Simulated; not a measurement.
# GaP₂H (quintet): one geometry, many settings, part 2 of 2

Gaussian basis; the settings change from run to run.

**7. CCSD/6-31G***

in.yaml reads:

```yaml
crystal:
  periodic: [false, false, false]
  atoms:
    - {symbol: P, position_ang: [-0.000018, -0.308452, 2.734017]}
    - {symbol: Ga, position_ang: [0.000037, -0.331123, 0.518198]}
    - {symbol: P, position_ang: [-0.000017, -0.395718, -1.660508]}
    - {symbol: H, position_ang: [-0.000002, 1.035293, -1.591708]}
basis:
  gaussian: {orbitals: "6-31G*"}
magnetization: {spin_polarized: true, initial_magnetization: 4}
hamiltonian: {xc: {name: PBE}}
correlation: {method: ccsd, electrons: outside_noble_gas}
```

Started as:

```sh
> dft run in.yaml --threads 1 --pin off --events-out ev --progress --plain --max-ram 2393MiB
```

What it wrote:

```text
Functional definition: PBE
  name "PBE"
  cite "Perdew, Burke & Ernzerhof, Phys. Rev. Lett. 77, 3865 (1996) doi:10.1103/PhysRevLett.77.3865"
  parent pbe
  parameter kappa = 0.804
  parameter beta = 0.06672455060314922
  exchange = pbe_x(kappa = kappa, mu = beta*pi^2/3)
  correlation = pbe_c(beta = beta)
673 factors; integrals over basis functions are off by at most 9.9e-4 eV
mean field evaluation 1: about -70940.7703 eV, gradient 1.9e1 eV
mean field evaluation 2: about -70940.7680 eV, gradient 1.9e1 eV
mean field evaluation 4: about -70942.0314 eV, gradient 5.4e0 eV
mean field evaluation 8: about -70942.3134 eV, gradient 4.8e-1 eV
mean field evaluation 16: about -70942.3143 eV, gradient 1.1e-3 eV
mean field evaluation 32: about -70939.8262 eV, gradient 6.9e0 eV
mean field evaluation 64: about -70941.2859 eV, gradient 9.7e-1 eV
mean field evaluation 96: about -70938.5277 eV, gradient 2.0e1 eV
mean field evaluation 128: about -70937.9040 eV, gradient 5.3e0 eV
mean field -70942.31426923 eV, -2607.0819629664 hartree, gradient 4.0e-6 eV, S^2 6.007720; 12 other end points of the search recorded, 0 dependent functions left out
24 core orbitals not correlated: weight in the atoms' cores, before any rotation towards them, 0.993 or more for the frozen orbitals, at most 0.005 for the correlated occupied ones
reference -70881.23833007 eV, -2604.8374636011 hartree; 9, 5 occupied and 42, 46 virtual orbitals, 673 factors
second order -5.67781927 eV of doubles, -0.37986384 eV of singles
cycle   1  -6.68024089 eV  change   -6.3e-1 eV  update   7.5e-2
cycle   2  -6.91231583 eV  change   -2.3e-1 eV  update   2.8e-2
cycle   3  -6.97730438 eV  change   -6.5e-2 eV  update   1.3e-2
cycle   4  -6.98217125 eV  change   -4.9e-3 eV  update   6.4e-3
cycle   5  -6.98211960 eV  change    5.2e-5 eV  update   3.5e-3
cycle   6  -6.98217075 eV  change   -5.1e-5 eV  update   2.4e-3
cycle   7  -6.98242312 eV  change   -2.5e-4 eV  update   1.8e-3
cycle   8  -6.98265278 eV  change   -2.3e-4 eV  update   1.6e-3
cycle   9  -6.98277286 eV  change   -1.2e-4 eV  update   1.3e-3
cycle  10  -6.98291708 eV  change   -1.4e-4 eV  update   9.0e-4
cycle  11  -6.98316362 eV  change   -2.5e-4 eV  update   4.7e-4
cycle  12  -6.98318680 eV  change   -2.3e-5 eV  update   2.1e-4
cycle  13  -6.98315612 eV  change    3.1e-5 eV  update   1.1e-4
cycle  14  -6.98310386 eV  change    5.2e-5 eV  update   6.2e-5
cycle  15  -6.98309139 eV  change    1.2e-5 eV  update   3.3e-5
cycle  16  -6.98308849 eV  change    2.9e-6 eV  update   1.9e-5
cycle  17  -6.98309288 eV  change   -4.4e-6 eV  update   1.0e-5
Total energy: -70888.22142295 eV, -2605.0940875311 hartree
```

Wall time 22 s (1 thread of Arm Neoverse V1, shared host).

From the report: ⟨S²⟩ of the determinant 6.008 (pure quintet: 6.00); correlation -6.9831 eV; T1 0.027; largest double amplitude 0.04. The orbitals are Kohn-Sham ones, so correlation energy and T1 don't compare with those on Hartree-Fock orbitals.

**8. MP2 on UHF/cc-pVDZ**

in.yaml, as its differences from that of step 7:

```diff
@@ -8,5 +8,6 @@
 basis:
-  gaussian: {orbitals: "6-31G*"}
+  gaussian: {orbitals: cc-pVDZ, fitting: {mean_field: def2-universal-jkfit}}
 magnetization: {spin_polarized: true, initial_magnetization: 4}
-hamiltonian: {xc: {name: PBE}}
-correlation: {method: ccsd, electrons: outside_noble_gas}
+correlation: {method: mp2, electrons: outside_noble_gas}
+accuracy: high
+output: {forces: true}
```

Same command.

What it wrote:

```text
Functional definition: HF
  name "HF"
  cite "Fock, Z. Phys. 61, 126 (1930) doi:10.1007/BF01340294"
  parent pbe
  exchange = exact_x
  correlation = 0
540 factors; integrals over basis functions are off by at most 3.9e-1 eV
mean field evaluation 1: about -70888.7922 eV, gradient 7.9e0 eV
mean field evaluation 2: about -70889.4765 eV, gradient 2.9e0 eV
mean field evaluation 4: about -70889.6801 eV, gradient 8.7e-1 eV
mean field evaluation 8: about -70889.5430 eV, gradient 7.4e-1 eV
mean field evaluation 16: about -70890.0579 eV, gradient 2.3e0 eV
mean field evaluation 32: about -70889.2329 eV, gradient 4.1e0 eV
mean field -70890.25591894 eV, -2605.1688538799 hartree, gradient 1.4e-8 eV, S^2 6.036089; 10 other end points of the search recorded, 0 dependent functions left out
24 core orbitals not correlated: weight in the atoms' cores, before any rotation towards them, 0.995 or more for the frozen orbitals, at most 0.006 for the correlated occupied ones
reference -70890.25591894 eV, -2605.1688538799 hartree; 9, 5 occupied and 35, 39 virtual orbitals, 540 factors
second order -5.72409199 eV of doubles, -0.00000000 eV of singles
the calculation of the forces begins
Total energy: -70895.98001094 eV, -2605.3792103808 hartree
Atom 0 at    -0.000018    -0.308452     2.734017 Å, force    -0.000167    -0.721909     2.631238 eV/Å
Atom 1 at     0.000037    -0.331123     0.518198 Å, force     0.000335     1.317518     0.189418 eV/Å
Atom 2 at    -0.000017    -0.395718    -1.660508 Å, force    -0.000212    -0.406280    -2.431531 eV/Å
Atom 3 at    -0.000002     1.035293    -1.591708 Å, force     0.000043    -0.189329    -0.389125 eV/Å
Dipole moment:    -0.000026    -0.093895    -0.025999 e Å
```

Run time: 10 s. Hardware: 1 thread of Arm Neoverse V1, shared host.

From the report: ⟨S²⟩ of the determinant 6.036 (pure quintet: 6.00).

**9. HF/6-31G***

in.yaml reads:

```yaml
crystal:
  periodic: [false, false, false]
  atoms:
    - {symbol: P, position_ang: [-0.000018, -0.308452, 2.734017]}
    - {symbol: Ga, position_ang: [0.000037, -0.331123, 0.518198]}
    - {symbol: P, position_ang: [-0.000017, -0.395718, -1.660508]}
    - {symbol: H, position_ang: [-0.000002, 1.035293, -1.591708]}
basis:
  gaussian: {orbitals: "6-31G*", fitting: {mean_field: def2-universal-jkfit}}
magnetization: {spin_polarized: false, initial_magnetization: 4}
hamiltonian: {xc: hf}
accuracy: high
output: {orbitals: {seedname: orbitals}}
```

The command is unchanged.

What it wrote:

```text
Functional definition: HF
  name "HF"
  cite "Fock, Z. Phys. 61, 126 (1930) doi:10.1007/BF01340294"
  parent pbe
  exchange = exact_x
  correlation = 0
540 factors; integrals over basis functions are off by at most 8.9e-2 eV
mean field evaluation 1: about -70881.0061 eV, gradient 9.2e0 eV
mean field evaluation 2: about -70881.5682 eV, gradient 4.0e0 eV
mean field evaluation 4: about -70881.7738 eV, gradient 1.2e0 eV
mean field evaluation 8: about -70882.1032 eV, gradient 1.1e0 eV
mean field evaluation 16: about -70881.9758 eV, gradient 2.6e0 eV
mean field evaluation 32: about -70882.0250 eV, gradient 4.3e-1 eV
mean field evaluation 64: about -70881.6574 eV, gradient 1.2e0 eV
mean field evaluation 96: about -70879.5774 eV, gradient 8.1e0 eV
mean field evaluation 128: about -70881.9303 eV, gradient 1.2e0 eV
mean field evaluation 160: about -70882.1797 eV, gradient 7.0e-3 eV
mean field evaluation 192: about -70870.2897 eV, gradient 6.7e0 eV
mean field -70882.17974748 eV, -2604.8720600530 hartree, gradient 1.9e-8 eV, S^2 6.000000; 3 other end points of the search recorded, 0 dependent functions left out
reference -70882.17974748 eV, -2604.8720600530 hartree; 33, 29 occupied and 42, 46 virtual orbitals, 540 factors
Total energy: -70882.17974748 eV, -2604.8720600530 hartree
```

Run time: 9 s. Hardware: 1 thread of Arm Neoverse V1, shared host.

**10. CCSD(T) on UHF/cc-pVDZ**

in.yaml reads:

```yaml
crystal:
  periodic: [false, false, false]
  atoms:
    - {symbol: P, position_ang: [-0.000018, -0.308452, 2.734017]}
    - {symbol: Ga, position_ang: [0.000037, -0.331123, 0.518198]}
    - {symbol: P, position_ang: [-0.000017, -0.395718, -1.660508]}
    - {symbol: H, position_ang: [-0.000002, 1.035293, -1.591708]}
basis:
  gaussian: {orbitals: cc-pVDZ, point_charges: [{charge: -0.50, position_ang: [4.967, -0.817, 0.940]}]}
magnetization: {spin_polarized: true, initial_magnetization: 4}
correlation: {method: ccsd_t, electrons: outside_noble_gas}
```

Same command.

What it wrote:

```text
Functional definition: HF
  name "HF"
  cite "Fock, Z. Phys. 61, 126 (1930) doi:10.1007/BF01340294"
  parent pbe
  exchange = exact_x
  correlation = 0
753 factors; integrals over basis functions are off by at most 1.3e-3 eV
mean field evaluation 1: about -70888.8663 eV, gradient 8.0e0 eV
mean field evaluation 2: about -70888.8892 eV, gradient 8.0e0 eV
mean field evaluation 4: about -70889.7499 eV, gradient 1.5e0 eV
mean field evaluation 8: about -70889.7093 eV, gradient 8.1e-1 eV
mean field evaluation 16: about -70890.3580 eV, gradient 2.4e-2 eV
mean field evaluation 32: about -70889.5990 eV, gradient 9.7e-1 eV
mean field evaluation 64: about -70889.7037 eV, gradient 6.1e-1 eV
mean field evaluation 96: about -70890.0934 eV, gradient 2.9e0 eV
mean field evaluation 128: about -70889.8989 eV, gradient 7.2e-1 eV
mean field evaluation 160: about -70890.0786 eV, gradient 4.3e-1 eV
mean field evaluation 192: about -70889.9006 eV, gradient 2.1e-1 eV
mean field evaluation 224: about -70890.0118 eV, gradient 2.6e-1 eV
mean field evaluation 256: about -70888.6079 eV, gradient 2.1e0 eV
mean field evaluation 288: about -70888.0915 eV, gradient 1.3e0 eV
mean field evaluation 320: about -70888.3145 eV, gradient 1.4e-1 eV
mean field evaluation 352: about -70888.2944 eV, gradient 1.9e0 eV
mean field evaluation 384: about -70887.9549 eV, gradient 2.2e-1 eV
mean field -70890.35806877 eV, -2605.1726078167 hartree, gradient 2.3e-6 eV, S^2 6.033910; 16 other end points of the search recorded, 0 dependent functions left out
determinant -70890.35806877 eV, -2605.1726078167 hartree, with singles and doubles -70897.33366658 eV, -2605.4289563080 hartree
determinant -70890.09089981 eV, -2605.1627895384 hartree, with singles and doubles -70897.05331534 eV, -2605.4186535899 hartree
determinant -70889.62635188 eV, -2605.1457177171 hartree, with singles and doubles -70896.91584227 eV, -2605.4136015478 hartree
determinant -70888.10443919 eV, -2605.0897884571 hartree, with singles and doubles -70895.81537023 eV, -2605.3731599462 hartree
determinant -70888.09927793 eV, -2605.0895987845 hartree, with singles and doubles -70895.34693231 eV, -2605.3559451702 hartree
determinant -70890.35806877 eV, -2605.1726078167 hartree, with singles and doubles -70897.33437995 eV, -2605.4289825240 hartree
determinant -70890.09089981 eV, -2605.1627895384 hartree, with singles and doubles -70897.06010765 eV, -2605.4189032029 hartree
determinant -70889.62635188 eV, -2605.1457177171 hartree, with singles and doubles -70896.84209220 eV, -2605.4108912827 hartree
24 core orbitals not correlated: weight in the atoms' cores, before any rotation towards them, 0.994 or more for the frozen orbitals, at most 0.006 for the correlated occupied ones
reference -70890.35806877 eV, -2605.1726078167 hartree; 9, 5 occupied and 35, 39 virtual orbitals, 753 factors
second order -5.71608484 eV of doubles, -0.00000000 eV of singles
cycle   1  -6.97630758 eV  change    3.6e-6 eV  update   6.5e-6
perturbative correction -0.22703679 eV, -0.0083434481 hartree
Total energy: -70897.56141314 eV, -2605.4373258398 hartree
```

Run time: 53 s. Hardware: 1 thread of Arm Neoverse V1, shared host.

From the report: ⟨S²⟩ of the determinant 6.034 (pure quintet: 6.00); correlation -7.2033 eV; T1 0.019; largest double amplitude 0.04.

**11. All runs side by side**

Where basis and cores are those of an earlier UCCSDT(Q)/cc-pVDZ run (-70897.5502 eV), and the state is the same kind, the miss against it is given. † marks a result that the program doubts.

| level | correlated | functions | energy (eV) | from UCCSDT(Q) (meV) | time |
| --- | --- | --- | --- | --- | --- |
| MP2 on ROHF/cc-pVDZ | valence | 68 | -70896.6343 |  | 13 s |
| CCSD/cc-pVDZ (on PBE orbitals) | outside noble gas | 68 | -70896.7397 | 810.5 | 21 s |
| MRCISD+Q(8,7)/STO-3G (excited root 1 of an average) | outside noble gas | 37 | -70081.7174 |  | 20 s |
| HF/cc-pVDZ (beside a point charge) |  | 68 | -70890.7085 |  | 9.5 s |
| NEVPT2(12,8)/STO-3G † | outside noble gas | 37 | -70080.0470 |  | 13 s |
| CCSD/6-31G* (on PBE orbitals) | outside noble gas | 75 | -70888.2214 |  | 22 s |
| MP2 on UHF/cc-pVDZ | outside noble gas | 68 | -70895.9800 | 1570.2 | 10 s |
| HF/6-31G* |  | 75 | -70882.1797 |  | 9 s |
| CCSD(T) on UHF/cc-pVDZ (beside a point charge) | outside noble gas | 68 | -70897.5614 |  | 53 s |

**12. Summary of results**

What follows sums up all 2 parts.

| quantity | value |
| --- | --- |
| runs | 9 |
| quickest | HF/6-31G*, 9 s |
| slowest | CCSD(T) on UHF/cc-pVDZ (beside a point charge), 53 s |

Total energies in different bases, with other cores or another treatment of relativity can't be set against each other. CCSD(T) on UHF/cc-pVDZ (beside a point charge) took 6 times as long as HF/6-31G*; the jobs differ in more than the method. Among the correlated runs with a miss given, it spans +810 to +1570 meV. Cores frozen from Kohn-Sham orbitals shift the total energy.
